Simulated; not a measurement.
# As₂+ (doublet): one geometry, many settings

Aim: run As₂+ (doublet) at one geometry under a spread of methods and options, and see what each costs and gives.

Method: the settings change from run to run; program: unnamed code, Gaussian basis.

16 further runs of the same task are left out: 8 that didn't finish, 8 set aside as unsound or not needed.

## Step 1: What is computed

The geometry is a PBE0/def2-TZVP stationary point (not a proven minimum) of the parent state, kept for this charge and spin. No spin-orbit coupling is included. The filled d shell of As may be among the frozen orbitals whatever the setting's name suggests; the logs give the count.

2 atoms, charge 1, spin multiplicity 2.

Atoms are counted from 1 here; the program's logs count them from 0.

Bond lengths: As1–As2 2.438 Å.

## Step 2: MRCISD+Q(relaxed)(3,7)/6-31G

Contents of in.yaml:

```yaml
crystal:
  periodic: [false, false, false]
  atoms:
    - {symbol: As, position_ang: [0.000000, 0.000000, 0.000000]}
    - {symbol: As, position_ang: [0.000000, 0.000000, 2.438000]}
basis:
  gaussian: {orbitals: 6-31G}
total_charge: 1
magnetization: {spin_polarized: false, initial_magnetization: 1}
correlation: {method: fic_mrcisd_q_relaxed, electrons: outside_noble_gas, active_space: {window: {electrons: 3, orbitals: 7}, states: [{multiplicity: 2, weights: [1, 1]}]}}
```

Command:

```
$ dft run in.yaml --threads 1 --pin off --events-out ev --progress --plain --max-ram 2393MiB
```

What it wrote, shortened:

```text
Functional definition: HF
  name "HF"
  cite "Fock, Z. Phys. 61, 126 (1930) doi:10.1007/BF01340294"
  parent pbe
[...]
852 factors; integrals over basis functions are off by at most 3.6e-8 eV
[...]
mean field -121563.02027767 eV, -4467.3585968298 hartree, gradient 1.0e-6 eV, S^2 0.750000; 10 other end points of the search recorded, 0 dependent functions left out
reference -121562.88994247 eV, -4467.3538070994 hartree; 33, 32 occupied and 25, 26 virtual orbitals, 852 factors
state -121564.54867560 eV, -4467.4147644176 hartree
state -121564.54867560 eV, -4467.4147644176 hartree
contracted CI cycle   1: correlation 0.00000000 eV, 0.0000000000 hartree, residual 1.02e1 eV
contracted CI cycle   2: correlation -2.11882964 eV, -0.0778655532 hartree, residual 2.29e0 eV
contracted CI cycle   3: correlation -2.24656195 eV, -0.0825596288 hartree, residual 1.30e0 eV
contracted CI cycle   4: correlation -2.29024552 eV, -0.0841649706 hartree, residual 5.49e-1 eV
contracted CI cycle   5: correlation -2.29757166 eV, -0.0844342011 hartree, residual 1.81e-1 eV
contracted CI cycle   6: correlation -2.29842942 eV, -0.0844657232 hartree, residual 7.38e-2 eV
contracted CI cycle   7: correlation -2.29860752 eV, -0.0844722683 hartree, residual 3.59e-2 eV
contracted CI cycle   8: correlation -2.29864716 eV, -0.0844737251 hartree, residual 1.62e-2 eV
contracted CI cycle   9: correlation -2.29865265 eV, -0.0844739267 hartree, residual 8.41e-3 eV
contracted CI cycle  10: correlation -2.29865462 eV, -0.0844739992 hartree, residual 4.10e-3 eV
contracted CI cycle  11: correlation -2.29865502 eV, -0.0844740139 hartree, residual 1.43e-3 eV
contracted CI cycle   1: correlation 0.00000000 eV, 0.0000000000 hartree, residual 1.02e1 eV
contracted CI cycle   2: correlation -2.11882964 eV, -0.0778655531 hartree, residual 2.29e0 eV
contracted CI cycle   3: correlation -2.24656195 eV, -0.0825596288 hartree, residual 1.30e0 eV
contracted CI cycle   4: correlation -2.29024552 eV, -0.0841649705 hartree, residual 5.49e-1 eV
contracted CI cycle   5: correlation -2.29757166 eV, -0.0844342010 hartree, residual 1.81e-1 eV
contracted CI cycle   6: correlation -2.29842942 eV, -0.0844657232 hartree, residual 7.38e-2 eV
contracted CI cycle   7: correlation -2.29860752 eV, -0.0844722683 hartree, residual 3.59e-2 eV
contracted CI cycle   8: correlation -2.29864716 eV, -0.0844737251 hartree, residual 1.62e-2 eV
contracted CI cycle   9: correlation -2.29865265 eV, -0.0844739267 hartree, residual 8.41e-3 eV
contracted CI cycle  10: correlation -2.29865462 eV, -0.0844739991 hartree, residual 4.10e-3 eV
contracted CI cycle  11: correlation -2.29865502 eV, -0.0844740138 hartree, residual 1.43e-3 eV
state -121564.54867560 eV, -4467.4147644176 hartree; corrected -121567.03758663 eV, -4467.5062302112 hartree
state -121564.54867560 eV, -4467.4147644176 hartree; corrected -121567.03758663 eV, -4467.5062302112 hartree
Total energy: -121567.03758663 eV, -4467.5062302112 hartree
```

Run time: 19 s. Hardware: 1 thread of Arm Neoverse V2, shared host.

From the report: 24 determinants; active occupations (of the averaged states) 1.36, 1.36, 0.14, 0.14, 0.00, 0.00, 0.00.

## Step 3: NEVPT4(SD)(5,4)/cc-pVDZ

Contents of in.yaml:

```yaml
crystal:
  periodic: [false, false, false]
  atoms:
    - {symbol: As, position_ang: [0.000000, 0.000000, 0.000000]}
    - {symbol: As, position_ang: [0.000000, 0.000000, 2.438000]}
basis:
  gaussian: {orbitals: cc-pVDZ}
total_charge: 1
magnetization: {spin_polarized: false, initial_magnetization: 1}
correlation: {method: fic_nevpt4_sd, electrons: outside_noble_gas, active_space: {window: {electrons: 5, orbitals: 4}}}
scf: {lower_state_search: full}
```

Launched as before.

What it wrote, shortened:

```text
Functional definition: HF
  name "HF"
  cite "Fock, Z. Phys. 61, 126 (1930) doi:10.1007/BF01340294"
  parent pbe
[...]
658 factors; integrals over basis functions are off by at most 1.2e-3 eV
[...]
mean field -121580.53036435 eV, -4468.0020806464 hartree, gradient 1.5e-6 eV, S^2 0.750000; 17 other end points of the search recorded, 0 dependent functions left out
reference -121580.45709685 eV, -4467.9993881156 hartree; 33, 32 occupied and 21, 22 virtual orbitals, 658 factors
state -121581.61982807 eV, -4468.0421176998 hartree
state -121581.61982807 eV, -4468.0421176998 hartree; corrected -121586.51943544 eV, -4468.2221749494 hartree
Total energy: -121586.51943544 eV, -4468.2221749494 hartree
```

Run time: 12 s. Hardware: 1 thread of Arm Neoverse V2, shared host.

From the report: 6 determinants; active occupations 2.00, 1.72, 1.00, 0.28.

## Step 4: CASCI(3,2)/cc-pVDZ

Contents of in.yaml:

```yaml
crystal:
  periodic: [false, false, false]
  atoms:
    - {symbol: As, position_ang: [0.000000, 0.000000, 0.000000]}
    - {symbol: As, position_ang: [0.000000, 0.000000, 2.438000]}
basis:
  gaussian: {orbitals: cc-pVDZ}
total_charge: 1
magnetization: {spin_polarized: false, initial_magnetization: 1}
correlation: {active_space: {window: {electrons: 3, orbitals: 2}, fixed_orbitals: true}}
scf: {lower_state_search: light}
```

The command is unchanged.

What it wrote:

```text
Functional definition: HF
  name "HF"
  cite "Fock, Z. Phys. 61, 126 (1930) doi:10.1007/BF01340294"
  parent pbe
  exchange = exact_x
  correlation = 0
658 factors; integrals over basis functions are off by at most 1.2e-3 eV
mean field evaluation 1: about -121580.2980 eV, gradient 5.8e0 eV
mean field evaluation 2: about -121580.2996 eV, gradient 5.7e0 eV
mean field evaluation 4: about -121580.4547 eV, gradient 4.7e-1 eV
mean field evaluation 8: about -121580.4571 eV, gradient 1.1e-2 eV
mean field evaluation 16: about -121580.4571 eV, gradient 2.4e-5 eV
mean field evaluation 32: about -121580.4556 eV, gradient 1.0e-1 eV
mean field evaluation 64: about -121578.9569 eV, gradient 2.2e-1 eV
mean field -121580.53036435 eV, -4468.0020806464 hartree, gradient 1.5e-6 eV, S^2 0.750000; 10 other end points of the search recorded, 0 dependent functions left out
reference -121580.53036435 eV, -4468.0020806464 hartree; 33, 32 occupied and 21, 22 virtual orbitals, 658 factors
state -121580.53036435 eV, -4468.0020806464 hartree
Total energy: -121580.53036435 eV, -4468.0020806464 hartree
```

Run time: 3.9 s. Hardware: 1 thread of Arm Neoverse V2, shared host.

From the report: 1 determinant; active occupations 2.00, 1.00. With so small a space the active step adds no correlation: the energy is the mean field's.

## Step 5: CCSDT(Q)/6-31G

Contents of in.yaml:

```yaml
crystal:
  periodic: [false, false, false]
  atoms:
    - {symbol: As, position_ang: [0.000000, 0.000000, 0.000000]}
    - {symbol: As, position_ang: [0.000000, 0.000000, 2.438000]}
basis:
  gaussian: {orbitals: 6-31G}
total_charge: 1
magnetization: {spin_polarized: false, initial_magnetization: 1}
hamiltonian: {xc: {name: r2SCAN}}
correlation: {method: ccsdt_q, electrons: outside_noble_gas}
output: {forces: true}
```

Same command.

What it wrote, shortened:

```text
Functional definition: r2SCAN
  name "r2SCAN"
  cite "Furness, Kaplan, Ning, Perdew & Sun, J. Phys. Chem. Lett. 11, 8208 (2020) doi:10.1021/acs.jpclett.0c02405"
  cite "Furness, Kaplan, Ning, Perdew & Sun, J. Phys. Chem. Lett. 11, 9248 (2020) doi:10.1021/acs.jpclett.0c03077"
  parent r2scan
[...]
852 factors; integrals over basis functions are off by at most 3.6e-8 eV
[...]
mean field -121651.95783146 eV, -4470.6269916473 hartree, gradient 2.3e-6 eV, S^2 0.750000; 9 other end points of the search recorded, 0 dependent functions left out
[...]
unrestricted determinant -121564.23686751 eV, -4467.4033056819 hartree, S^2 2.4689
28 core orbitals not correlated: weight in the atoms' cores, before any rotation towards them, 0.999 or more for the frozen orbitals, at most 0.000 for the correlated occupied ones
reference -121562.50156392 eV, -4467.3395344510 hartree; 5, 4 occupied and 25, 26 virtual orbitals, 852 factors
second order -4.12483469 eV of doubles, -0.25097636 eV of singles
cycle   1  -3.82069406 eV  change    3.1e-1 eV  update   1.0e-1
[...]
cycle  19  -4.31327384 eV  change   -2.2e-8 eV  update   2.2e-7
perturbative correction -0.09112587 eV, -0.0033488141 hartree
WARN: these amplitudes may be one of several solutions (largest doubles amplitude 0.26, level shift 0.71 eV)
[...]
Total energy: -121566.90596364 eV, -4467.5013931552 hartree
Atom 0 at     0.000000     0.000000     0.000000 Å, force     0.000000     0.000000     0.903228 eV/Å
Atom 1 at     0.000000     0.000000     2.438000 Å, force    -0.000000     0.000000    -0.903228 eV/Å
Dipole moment:     0.000000    -0.000000     0.000000 e Å
```

Wall time 73 s (1 thread of Arm Neoverse V2, shared host); peak memory 0.77 GiB.

From the report: correlation -4.4044 eV; T1 0.018; largest double amplitude 0.26. The orbitals are Kohn-Sham ones, so correlation energy and T1 don't compare with those on Hartree-Fock orbitals. The report flags that the cluster equations may have other roots.

## Step 6: CCSD on UHF/aug-cc-pVDZ

Contents of in.yaml:

```yaml
crystal:
  periodic: [false, false, false]
  atoms:
    - {symbol: As, position_ang: [0.000000, 0.000000, 0.000000]}
    - {symbol: As, position_ang: [0.000000, 0.000000, 2.438000]}
basis:
  gaussian: {orbitals: aug-cc-pVDZ}
total_charge: 1
magnetization: {spin_polarized: true, initial_magnetization: 1}
correlation: {method: ccsd, electrons: outside_noble_gas}
```

Launched as before.

What it wrote, shortened:

```text
Functional definition: HF
  name "HF"
  cite "Fock, Z. Phys. 61, 126 (1930) doi:10.1007/BF01340294"
  parent pbe
[...]
852 factors; integrals over basis functions are off by at most 7.7e-4 eV
[...]
mean field -121581.60897198 eV, -4468.0417187456 hartree, gradient 2.5e-6 eV, S^2 1.618145; 36 other end points of the search recorded, 0 dependent functions left out
determinant -121581.60897198 eV, -4468.0417187456 hartree, with singles and doubles -121586.44701722 eV, -4468.2195136292 hartree
determinant -121581.50903813 eV, -4468.0380462446 hartree, with singles and doubles -121585.76086001 eV, -4468.1942978167 hartree
determinant -121581.48371265 eV, -4468.0371155503 hartree, with singles and doubles -121585.93533237 eV, -4468.2007095575 hartree
determinant -121580.69453290 eV, -4468.0081137295 hartree, with singles and doubles -121585.19716763 eV, -4468.1735825037 hartree
[...]
determinant -121580.74926995 eV, -4468.0101252789 hartree, with singles and doubles -121586.53613012 eV, -4468.2227884678 hartree
determinant -121580.74737938 eV, -4468.0100558017 hartree, with singles and doubles -121586.53763793 eV, -4468.2228438786 hartree
determinant -121580.66828276 eV, -4468.0071490545 hartree, with singles and doubles -121586.54995975 eV, -4468.2232966971 hartree
28 core orbitals not correlated: weight in the atoms' cores, before any rotation towards them, 1.000 or more for the frozen orbitals, at most 0.000 for the correlated occupied ones
reference -121581.60823802 eV, -4468.0416917733 hartree; 5, 4 occupied and 39, 40 virtual orbitals, 852 factors
second order -3.71527722 eV of doubles, -0.00000000 eV of singles
cycle   1  -4.91666441 eV  change   -2.0e-6 eV  update   2.6e-5
cycle   2  -4.91666585 eV  change   -1.4e-6 eV  update   7.3e-6
WARN: the results are in doubt because among natural orbitals full CI differs from the method by -0.085 eV
Total energy: -121586.52490387 eV, -4468.2223759107 hartree
In doubt: among natural orbitals full CI differs from the method by -0.085 eV
```

Wall time 1.7 min (1 thread of Arm Neoverse V2, shared host).

From the report: ⟨S²⟩ of the determinant 1.573 (pure doublet: 0.75); correlation -4.9167 eV; T1 0.097; largest double amplitude 0.20. The determinant is far from a pure spin state, so its energy mixes those of several spin states (harmless only where they are near-degenerate, as at dissociation). Mind the lines of doubt at the end of the log.

## Step 7: CCSD(T) on ROHF/cc-pVTZ

Contents of in.yaml:

```yaml
crystal:
  periodic: [false, false, false]
  atoms:
    - {symbol: As, position_ang: [0.000000, 0.000000, 0.000000]}
    - {symbol: As, position_ang: [0.000000, 0.000000, 2.438000]}
basis:
  gaussian: {orbitals: cc-pVTZ}
total_charge: 1
magnetization: {spin_polarized: false, initial_magnetization: 1}
correlation: {method: ccsd_t, electrons: outside_noble_gas}
accuracy: high
```

Launched as before.

What it wrote, shortened:

```text
Functional definition: HF
  name "HF"
  cite "Fock, Z. Phys. 61, 126 (1930) doi:10.1007/BF01340294"
  parent pbe
[...]
1093 factors; integrals over basis functions are off by at most 4.6e-9 eV
[...]
mean field -121584.51001607 eV, -4468.1483301497 hartree, gradient 9.3e-8 eV, S^2 0.750000; 13 other end points of the search recorded, 0 dependent functions left out
[...]
determinant -121584.51001607 eV, -4468.1483301497 hartree, with singles and doubles -121591.23578968 eV, -4468.3954977710 hartree
determinant -121584.44535172 eV, -4468.1459537789 hartree, with singles and doubles -121591.25112097 eV, -4468.3960611854 hartree
determinant -121582.98098594 eV, -4468.0921393289 hartree, with singles and doubles -121590.44377996 eV, -4468.3663919506 hartree
determinant -121582.78653130 eV, -4468.0849932525 hartree, with singles and doubles -121588.93072744 eV, -4468.3107882962 hartree
[...]
determinant -121584.51001607 eV, -4468.1483301497 hartree, with singles and doubles -121591.19990976 eV, -4468.3941792082 hartree
determinant -121584.44535172 eV, -4468.1459537789 hartree, with singles and doubles -121591.19883768 eV, -4468.3941398099 hartree
determinant -121582.98098594 eV, -4468.0921393289 hartree, with singles and doubles -121590.38318242 eV, -4468.3641650321 hartree
unrestricted determinant -121585.45580743 eV, -4468.1830873411 hartree, S^2 1.6995
28 core orbitals not correlated: weight in the atoms' cores, before any rotation towards them, 1.000 or more for the frozen orbitals, at most 0.000 for the correlated occupied ones
reference -121584.44535172 eV, -4468.1459537788 hartree; 5, 4 occupied and 53, 54 virtual orbitals, 1093 factors
second order -6.29740799 eV of doubles, -0.03780938 eV of singles
cycle   1  -6.75348498 eV  change    9.7e-7 eV  update   3.2e-6
[...]
cycle  19  -6.75348371 eV  change   1.4e-10 eV  update  5.8e-10
perturbative correction -0.51913896 eV, -0.0190780050 hartree
Total energy: -121591.71797440 eV, -4468.4132177326 hartree
```

Run time: 82 s. Hardware: 1 thread of Arm Neoverse V2, shared host; peak memory 0.35 GiB.

From the report: correlation -7.2726 eV; T1 0.023; largest double amplitude 0.20.

## Step 8: All runs side by side

 † marks a result that the program doubts.

```csv
level,correlated,functions,energy (eV),time
"MRCISD+Q(relaxed)(3,7)/6-31G (mean of several states)",outside noble gas,58,-121567.0376,19 s
"NEVPT4(SD)(5,4)/cc-pVDZ",outside noble gas,54,-121586.5194,12 s
"CASCI(3,2)/cc-pVDZ",,54,-121580.5304,3.9 s
CCSDT(Q)/6-31G (on r2SCAN orbitals) †,outside noble gas,58,-121566.9060,73 s
CCSD on UHF/aug-cc-pVDZ †,outside noble gas,72,-121586.5249,1.7 min
CCSD(T) on ROHF/cc-pVTZ,outside noble gas,86,-121591.7180,82 s
```

## Step 9: Outcome

| quantity | value |
| --- | --- |
| runs | 6 |
| quickest | CASCI(3,2)/cc-pVDZ, 3.9 s |
| slowest | CCSD on UHF/aug-cc-pVDZ †, 1.7 min |

Total energies in different bases, with other cores or another treatment of relativity can't be set against each other. CCSD on UHF/aug-cc-pVDZ † took 26 times as long as CASCI(3,2)/cc-pVDZ; the jobs differ in more than the method.
